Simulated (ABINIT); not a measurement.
# MgSi (P4/mmm) in ABINIT: a series of runs

Runs on MgSi. Level: PBE. Tasks: single point.

Everything below comes from runs of ABINIT 10.8.3 (patched build). Logs are shortened: lines on timing, memory, paths and dates and some standing lists are left out, and cuts for length are marked. The log counts tension as positive stress, the text compression.

## (1) The structure

It takes space group P4/mmm (No. 123, tetragonal). The conventional cell has a = 2.908 Å, b = 2.908 Å, c = 4.103 Å, α = 90.00°, β = 90.00°, γ = 90.00°. Si (site symmetry 4/mmm) has 8 Mg at 2.90 Å and 4 Si at 2.91 Å as nearest neighbours. Mg (site symmetry 4/mmm) is surrounded by 8 Si at 2.90 Å and 4 Mg at 2.91 Å.

The cell comes from a database or a generator and needn't be the stable form of this composition.

## (2) Single point, PBE

File run.abi:

```
# Pseudopotentials
pp_dirpath "./"
pseudos "Si.upf, Mg.upf"

# Structure
acell 3*1.0 Angstrom
rprim
     2.9083940000     0.0000000000     0.0000000000
     0.0000000000     2.9083940000     0.0000000000
     0.0000000000     0.0000000000     4.1034270000
ntypat 2
znucl 14 12
natom 2
typat 1 2
xcart
     1.4541970000     1.4541970000     2.0517135000
     0.0000000000     0.0000000000     0.0000000000 Angstrom

# Plane-wave basis
ecut 42.0

# k points
kptopt 1
ngkpt 9 9 7
nshiftk 1
shiftk 0.0 0.0 0.0

# Exchange and correlation
ixc 11

# Bands and occupations
nband 11
occopt 3
tsmear 0.00183747

# SCF cycle
nstep 100
tolvrs 1.0e-10

# Output
iomode 3
prtwf 0
prteig 0
prtebands 0
enunit 1
prtden 1
prtvha 1
prtvclmb 1
prtpot 1
prtelf 1
```

Potentials or basis: PseudoDojo NC SR PBE v0.5 stringent.

Run with:

```console
$ abinit run.abi > log 2>&1
```

run.abo:

```text
.Version 10.8.3 of ABINIT
 Symmetries : space group P4/m m m (#123); Bravais tP (primitive tetrag.)
================================================================================
 Values of the parameters that define the memory need of the present run
     intxc =       0    ionmov =       0      iscf =       7    lmnmax =       6
     lnmax =       6     mgfft =      48  mpssoang =       3    mqgrid =    3001
     natom =       2  nloc_mem =       1    nspden =       1   nspinor =       1
    nsppol =       1      nsym =      16    n1xccc =    2501    ntypat =       2
    occopt =       3   xclevel =       2
       mpw =        3088          nfft =       62208          nkpt =          60
================================================================================
================================================================================

--------------------------------------------------------------------------------
------------- Echo of variables that govern the present computation ------------
--------------------------------------------------------------------------------
 -outvars: echo values of preprocessed input variables --------
            acell      1.8897261259E+00  1.8897261259E+00  1.8897261259E+00 Bohr
              amu      2.80855000E+01  2.43050000E+01
             ecut      4.20000000E+01 Hartree
           enunit           1
                       outvar_i_n : Printing only first  50 k-points.
              ixc          11
                       outvar_i_n : Printing only first  50 k-points.
         kptrlatt        9    0    0      0    9    0      0    0    7
          kptrlen      4.94646131E+01
            natom           2
            nband          11
            ngfft          36      36      48
             nkpt          60
            nstep         100
             nsym          16
           ntypat           2
                       prtocc : prtvol=0, do not print more k-points.
           occopt           3
        prtebands           0
           prteig           0
           prtelf           1
           prtpot           1
         prtvclmb           1
           prtvha           1
            prtwf           0
            rprim      2.9083940000E+00  0.0000000000E+00  0.0000000000E+00
                       0.0000000000E+00  2.9083940000E+00  0.0000000000E+00
                       0.0000000000E+00  0.0000000000E+00  4.1034270000E+00
          spgroup         123
           tolvrs      1.00000000E-10
           tsmear      1.83747000E-03 Hartree
            typat      1  2
                       outvars : Printing only first  50 k-points.
           xangst      1.4541970000E+00  1.4541970000E+00  2.0517135000E+00
                       0.0000000000E+00  0.0000000000E+00  0.0000000000E+00
            xcart      2.7480340631E+00  2.7480340631E+00  3.8771766038E+00
                       0.0000000000E+00  0.0000000000E+00  0.0000000000E+00
             xred      5.0000000000E-01  5.0000000000E-01  5.0000000000E-01
                       0.0000000000E+00  0.0000000000E+00  0.0000000000E+00
            znucl       14.00000   12.00000

================================================================================

 chkinp: Checking input parameters for consistency.

================================================================================
== DATASET  1 ==================================================================

--- !DatasetInfo
iteration_state: {dtset: 1, }
dimensions: {natom: 2, nkpt: 60, mband: 11, nsppol: 1, nspinor: 1, nspden: 1, mpw: 3088, }
cutoff_energies: {ecut:  42.0, pawecutdg:  -1.0, }
electrons: {nelect:   1.40000000E+01, charge:   0.00000000E+00, occopt:   3.00000000E+00, tsmear:   1.83747000E-03, }
meta: {optdriver: 0, ionmov: 0, optcell: 0, iscf: 7, paral_kgb: 0, }
...

 Exchange-correlation functional for the present dataset will be:
  GGA: Perdew-Burke-Ernzerhof functional - ixc=11
  J.P.Perdew, K.Burke, M.Ernzerhof, PRL 77, 3865 (1996)

 Real(R)+Recip(G) space primitive vectors, cartesian coordinates (Bohr,Bohr^-1):
 R(1)=  5.4960681  0.0000000  0.0000000  G(1)=  0.1819483  0.0000000  0.0000000
 R(2)=  0.0000000  5.4960681  0.0000000  G(2)=  0.0000000  0.1819483  0.0000000
 R(3)=  0.0000000  0.0000000  7.7543532  G(3)=  0.0000000  0.0000000  0.1289598
 Unit cell volume ucvol=  2.3423392E+02 bohr^3
 Angles (23,13,12)=  9.00000000E+01  9.00000000E+01  9.00000000E+01 degrees

 getcut: wavevector=  0.0000  0.0000  0.0000  ngfft=  36  36  48
         ecut(hartree)=     42.000   => boxcut(ratio)=   2.12181

--- Pseudopotential description ------------------------------------------------
- pspini: atom type   1  psp file is ./Si.upf
12 -101130 2 -1 1510                          pspcod,pspxc,lmax,lloc,mmax
     nproj     2     2     2

- pspini: atom type   2  psp file is ./Mg.upf
12 -101130 1 -1 1510                          pspcod,pspxc,lmax,lloc,mmax
     nproj     2     2     0

   2.60010082E+02                                ecore*ucvol(ha*bohr**3)
--------------------------------------------------------------------------------

================================================================================

--- !BeginCycle
iteration_state: {dtset: 1, }
solver: {iscf: 7, nstep: 100, nline: 4, wfoptalg: 0, }
tolerances: {tolvrs: 1.00E-10, }
...

     iter   Etot(hartree)      deltaE(h)  residm     vres2
 ETOT  1  -63.590132510455    -6.359E+01 1.565E-01 6.925E+01
 ETOT  2  -63.618923321407    -2.879E-02 7.319E-03 8.708E-01
 ETOT  3  -63.618966708459    -4.339E-05 3.006E-03 2.848E-02
 ETOT  4  -63.618968407489    -1.699E-06 6.215E-04 9.609E-04
 ETOT  5  -63.618968522140    -1.147E-07 1.917E-04 4.421E-05
 ETOT  6  -63.618968532562    -1.042E-08 2.019E-04 2.782E-07
 ETOT  7  -63.618968532582    -2.082E-11 1.145E-04 7.053E-09
 ETOT  8  -63.618968532584    -1.975E-12 5.889E-05 9.343E-11

 At SCF step    8       vres2   =  9.34E-11 < tolvrs=  1.00E-10 =>converged.

 Compute ELF
--------------------------------------------------------------------------------

 Compute kinetic energy density

 Compute gradient of the electron density
 Electron Localization Function (ELF) [min:0;max:1]
)     Maximum=    8.7680E-01  at reduced coord.    0.0000    0.9444    0.9167
)     Minimum=    4.0862E-06  at reduced coord.    0.5000    0.5000    0.5000
   Integrated=    1.0217E+02

--------------------------------------------------------------------------------
 End of ELF section

 Cartesian components of stress tensor (hartree/bohr^3)
  sigma(1 1)= -7.76247976E-05  sigma(3 2)=  0.00000000E+00
  sigma(2 2)= -7.76247976E-05  sigma(3 1)=  0.00000000E+00
  sigma(3 3)=  1.42394121E-04  sigma(2 1)=  0.00000000E+00

--- !ResultsGS
iteration_state: {dtset: 1, }
comment   : Summary of ground state results
lattice_vectors:
- [  5.4960681,   0.0000000,   0.0000000, ]
- [  0.0000000,   5.4960681,   0.0000000, ]
- [  0.0000000,   0.0000000,   7.7543532, ]
lattice_lengths: [   5.49607,    5.49607,    7.75435, ]
lattice_angles: [ 90.000,  90.000,  90.000, ] # degrees, (23, 13, 12)
lattice_volume:   2.3423392E+02
convergence: {deltae: -1.975E-12, res2:  9.343E-11, residm:  5.889E-05, diffor: null, }
etotal    :  -6.36189685E+01
entropy   :   0.00000000E+00
fermie    :   2.22996121E-01
cartesian_stress_tensor: # hartree/bohr^3
- [ -7.76247976E-05,   0.00000000E+00,   0.00000000E+00, ]
- [  0.00000000E+00,  -7.76247976E-05,   0.00000000E+00, ]
- [  0.00000000E+00,   0.00000000E+00,   1.42394121E-04, ]
pressure_GPa:   1.2607E-01
xred      :
- [  5.0000E-01,   5.0000E-01,   5.0000E-01, Si]
- [  0.0000E+00,   0.0000E+00,   0.0000E+00, Mg]
cartesian_forces: # hartree/bohr
- [ -0.00000000E+00,  -0.00000000E+00,  -0.00000000E+00, ]
- [ -0.00000000E+00,  -0.00000000E+00,  -0.00000000E+00, ]
force_length_stats: {min:   0.00000000E+00, max:   0.00000000E+00, mean:   0.00000000E+00, }
...

 Integrated electronic density in atomic spheres:
 ------------------------------------------------
 Atom  Sphere_radius  Integrated_density
    1        2.00000          1.64180549
    2        2.00000          8.31955457
================================================================================

 ----iterations are completed or convergence reached----

 Mean square residual over all n,k,spin=   35.639E-08; max=  58.886E-06
 reduced coordinates (array xred) for    2 atoms
       0.500000000000      0.500000000000      0.500000000000
       0.000000000000      0.000000000000      0.000000000000
 rms dE/dt=  0.0000E+00; max dE/dt=  0.0000E+00; dE/dt below (all hartree)
    1       0.000000000000      0.000000000000      0.000000000000
    2       0.000000000000      0.000000000000      0.000000000000

 cartesian coordinates (angstrom) at end:
    1      1.45419700000000     1.45419700000000     2.05171350000000
    2      0.00000000000000     0.00000000000000     0.00000000000000

 cartesian forces (hartree/bohr) at end:
    1     -0.00000000000000    -0.00000000000000    -0.00000000000000
    2     -0.00000000000000    -0.00000000000000    -0.00000000000000
 frms,max,avg= 0.0000000E+00 0.0000000E+00   0.000E+00  0.000E+00  0.000E+00 h/b

 cartesian forces (eV/Angstrom) at end:
    1     -0.00000000000000    -0.00000000000000    -0.00000000000000
    2     -0.00000000000000    -0.00000000000000    -0.00000000000000
 frms,max,avg= 0.0000000E+00 0.0000000E+00   0.000E+00  0.000E+00  0.000E+00 e/A
 length scales=  1.889726125908  1.889726125908  1.889726125908 bohr
              =  1.000000000000  1.000000000000  1.000000000000 angstroms
 Fermi (or HOMO) energy (eV) =   6.06803   Average Vxc (eV)=  -9.99940
 Eigenvalues (   eV  ) for nkpt=  60  k points:
 kpt#   1, nband= 11, wtk=  0.00176, kpt=  0.0000  0.0000  0.0000 (reduced coord)
 -70.04512  -36.80911  -36.80911  -36.80542   -5.06648    3.35418    5.20914   10.54236
  10.54236   11.64305   14.54445
 prteigrs : prtvol=0 or 1, do not print more k-points.

--- !EnergyTerms
iteration_state     : {dtset: 1, }
comment             : Components of total free energy in Hartree
kinetic             :  3.54802079291004E+01
hartree             :  2.27133616188364E+01
xc                  : -9.48240274260929E+00
Ewald energy        : -3.15444732161606E+01
psp_core            :  1.11004451186636E+00
local_psp           : -6.44071878887983E+01
non_local_psp       : -1.74882539600243E+01
internal            : -6.36187037477894E+01
'-kT*entropy'       : -2.64784794960027E-04
total_energy        : -6.36189685325843E+01
total_energy_eV     : -1.73116032531106E+03
band_energy         : -1.29159627854776E+01
...

 Cartesian components of stress tensor (hartree/bohr^3)
  sigma(1 1)= -7.76247976E-05  sigma(3 2)=  0.00000000E+00
  sigma(2 2)= -7.76247976E-05  sigma(3 1)=  0.00000000E+00
  sigma(3 3)=  1.42394121E-04  sigma(2 1)=  0.00000000E+00

-Cartesian components of stress tensor (GPa)         [Pressure=  1.2607E-01 GPa]
- sigma(1 1)= -2.28380039E+00  sigma(3 2)=  0.00000000E+00
- sigma(2 2)= -2.28380039E+00  sigma(3 1)=  0.00000000E+00
- sigma(3 3)=  4.18937969E+00  sigma(2 1)=  0.00000000E+00

== END DATASET(S) ==============================================================
================================================================================

 -outvars: echo values of variables after computation  --------
            acell      1.8897261259E+00  1.8897261259E+00  1.8897261259E+00 Bohr
           etotal     -6.3618968533E+01
            fcart     -0.0000000000E+00 -0.0000000000E+00 -0.0000000000E+00
                      -0.0000000000E+00 -0.0000000000E+00 -0.0000000000E+00
            rprim      2.9083940000E+00  0.0000000000E+00  0.0000000000E+00
                       0.0000000000E+00  2.9083940000E+00  0.0000000000E+00
                       0.0000000000E+00  0.0000000000E+00  4.1034270000E+00
           strten     -7.7624797584E-05 -7.7624797584E-05  1.4239412128E-04
                       0.0000000000E+00  0.0000000000E+00  0.0000000000E+00
           xangst      1.4541970000E+00  1.4541970000E+00  2.0517135000E+00
                       0.0000000000E+00  0.0000000000E+00  0.0000000000E+00
             xred      5.0000000000E-01  5.0000000000E-01  5.0000000000E-01
                       0.0000000000E+00  0.0000000000E+00  0.0000000000E+00
 Calculation completed.
```

Wall time 46 s (1 thread of Arm Neoverse V1, shared host); peak memory 0.1 GiB.

What came out:

```yaml
Free_energy: -1731.1603 eV
Pressure: 0.1 GPa
Band_gap_on_the_k_mesh: none (metal or under the smearing width)
Valence_electrons_inside_the_program's_atomic_spheres: Si 1.64; Mg 8.32
```

## (3) Single point, PBE

Edit run.abi of step 2 so:

```diff
@@ -2,3 +2,3 @@
 pp_dirpath "./"
-pseudos "Si.upf, Mg.upf"
+pseudos "Si_ONCV_PBE-1.2.upf, Mg_ONCV_PBE-1.2.upf"
```

Potentials or basis: SG15 NC PBE v1.2.

Run with:

```console
$ abinit run.abi > log 2>&1
```

run.abo:

```text
.Version 10.8.3 of ABINIT
 Symmetries : space group P4/m m m (#123); Bravais tP (primitive tetrag.)
================================================================================
 Values of the parameters that define the memory need of the present run
     intxc =       0    ionmov =       0      iscf =       7    lmnmax =       4
     lnmax =       4     mgfft =      48  mpssoang =       2    mqgrid =    3001
     natom =       2  nloc_mem =       1    nspden =       1   nspinor =       1
    nsppol =       1      nsym =      16    n1xccc =       0    ntypat =       2
    occopt =       3   xclevel =       2
       mpw =        3088          nfft =       62208          nkpt =          60
================================================================================
================================================================================

--------------------------------------------------------------------------------
------------- Echo of variables that govern the present computation ------------
--------------------------------------------------------------------------------
 -outvars: echo values of preprocessed input variables --------
            acell      1.8897261259E+00  1.8897261259E+00  1.8897261259E+00 Bohr
              amu      2.80855000E+01  2.43050000E+01
             ecut      4.20000000E+01 Hartree
           enunit           1
                       outvar_i_n : Printing only first  50 k-points.
              ixc          11
                       outvar_i_n : Printing only first  50 k-points.
         kptrlatt        9    0    0      0    9    0      0    0    7
          kptrlen      4.94646131E+01
            natom           2
            nband          11
[... 182 lines left out ...]
xc                  : -8.15989388304486E+00
Ewald energy        : -3.15444732161606E+01
psp_core            :  3.92560800707268E-01
local_psp           : -5.49277368274095E+01
non_local_psp       : -7.81189287396242E+00
internal            : -5.82609288747280E+01
'-kT*entropy'       : -2.65229919999538E-04
total_energy        : -5.82611941046480E+01
total_energy_eV     : -1.58536785593365E+03
band_energy         : -1.20076926475708E+01
...

 Cartesian components of stress tensor (hartree/bohr^3)
  sigma(1 1)= -7.63518966E-05  sigma(3 2)=  0.00000000E+00
  sigma(2 2)= -7.63518966E-05  sigma(3 1)=  0.00000000E+00
  sigma(3 3)=  1.41890208E-04  sigma(2 1)=  0.00000000E+00

-Cartesian components of stress tensor (GPa)         [Pressure=  1.0605E-01 GPa]
- sigma(1 1)= -2.24635035E+00  sigma(3 2)=  0.00000000E+00
- sigma(2 2)= -2.24635035E+00  sigma(3 1)=  0.00000000E+00
- sigma(3 3)=  4.17455405E+00  sigma(2 1)=  0.00000000E+00

== END DATASET(S) ==============================================================
================================================================================

 -outvars: echo values of variables after computation  --------
            acell      1.8897261259E+00  1.8897261259E+00  1.8897261259E+00 Bohr
           etotal     -5.8261194105E+01
            fcart     -0.0000000000E+00 -0.0000000000E+00 -0.0000000000E+00
                      -0.0000000000E+00 -0.0000000000E+00 -0.0000000000E+00
            rprim      2.9083940000E+00  0.0000000000E+00  0.0000000000E+00
                       0.0000000000E+00  2.9083940000E+00  0.0000000000E+00
                       0.0000000000E+00  0.0000000000E+00  4.1034270000E+00
           strten     -7.6351896626E-05 -7.6351896626E-05  1.4189020805E-04
                       0.0000000000E+00  0.0000000000E+00  0.0000000000E+00
           xangst      1.4541970000E+00  1.4541970000E+00  2.0517135000E+00
                       0.0000000000E+00  0.0000000000E+00  0.0000000000E+00
             xred      5.0000000000E-01  5.0000000000E-01  5.0000000000E-01
                       0.0000000000E+00  0.0000000000E+00  0.0000000000E+00
 Calculation completed.
```

Wall time 42 s (1 thread of Arm Neoverse V1, shared host); peak memory 0.09 GiB.

Results:

| Item | Value |
| --- | --- |
| Free energy | -1585.3679 eV |
| Pressure | 0.1 GPa |
| Band gap on the k mesh | none (metal or under the smearing width) |
| Valence electrons inside the program's atomic spheres | Si 1.65; Mg 8.32 |

Stress tensor (GPa, compression positive):
```
 2.25  0.00  0.00
 0.00  2.25  0.00
 0.00  0.00 -4.17
```

Levels at points of the mesh, in eV from the Fermi level:
| k point | band 3 | band 4 | band 5 | band 6 | band 7 | band 8 | band 9 | band 10 | band 11 |
| --- | --- | --- | --- | --- | --- | --- | --- | --- | --- |
| (0.00, 0.00, 0.00) | -42.88 | -42.86 | -11.13 | -2.71 | -0.86 | 4.48 | 4.48 | 5.53 | 8.45 |

(Part 1 of 2 ends here.)
